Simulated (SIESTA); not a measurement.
# GaAs under changes of volume

One of the cells (22.287 Å³/atom); the others are scaled copies at fixed shape and fractional positions:

```
As Ga
1.0
     3.96679    0.00000    0.00000
    -1.98339    3.43534    0.00000
     0.00000    0.00000    6.54191
As Ga
2 2
Direct
  0.66667 0.33333 0.87402
  0.33333 0.66667 0.37402
  0.66667 0.33333 0.49998
  0.33333 0.66667 0.99998
```

Measurements of this composition are mostly on another form, of space group No. 216.

| Property | Result |
| --- | --- |
| Program | SIESTA 5.4.2 |
| Functional | PBEsol |
| Potentials or basis | PseudoDojo 0.4 standard (PBEsol files) |
| Basis | DZP (energy shift 0.003 Ry; two zetas on semicore shells) |
| Grid cutoff | 800 Ry |
| Energy shift | 0.003 Ry |
| k mesh | 8 × 8 × 4 |
| Occupations | fermi-dirac, width 0.05 eV |
| Spin | no spin polarisation |

| volume (Å³/atom) | energy over the lowest point (meV/atom) | pressure (GPa) | gap on the mesh (eV) | largest force (eV/Å) |
| --- | --- | --- | --- | --- |
| 21.377 | 24.54 | 5.7 | 0.84 | 0.055 |
| 21.832 | 11.18 | 3.8 | 0.78 | 0.049 |
| 22.287 | ? | ? | ? | ? |
| 23.197 | 0.00 | -0.9 | 0.31 | 0.032 |
| 23.652 | 4.31 | -2.1 | 0.17 | 0.025 |

Problem. What does the run at 22.287 Å³/atom give?

Solution. Energy over the lowest point 3.01 meV/atom; pressure 2.0 GPa; gap on the mesh 0.62 eV; largest force 0.040 eV/Å.

Worked out: A Birch-Murnaghan fit of order 2 (a polynomial in V^(-2/3)) to the other rows has its minimum at 22.90 Å³/atom with B0 = V·E''(V) = 71 GPa at fixed shape and positions, which overstates the stiffness. It gives 2.99 meV/atom at 22.287 Å³/atom, against the run's 3.01, and -dE/dV = 2.1 GPa, against 2.0. 

Energies are extrapolated to zero smearing.

Caveats: the basis of atomic orbitals isn't converged, which shifts pressures, moduli and gaps.

A mesh can miss the band edges. Spin-orbit coupling on As, Ga is left out.

Cost: 5 timed runs behind this (PBEsol single point; inputs of 4 atoms) took 5.5 to 6.7 min of wall time each (median 6.1 min), on one thread of AMD EPYC 7571. Launch command: `siesta < GaAs.fdf > GaAs.out 2>&1`. The hosts were shared, so the times are rough.
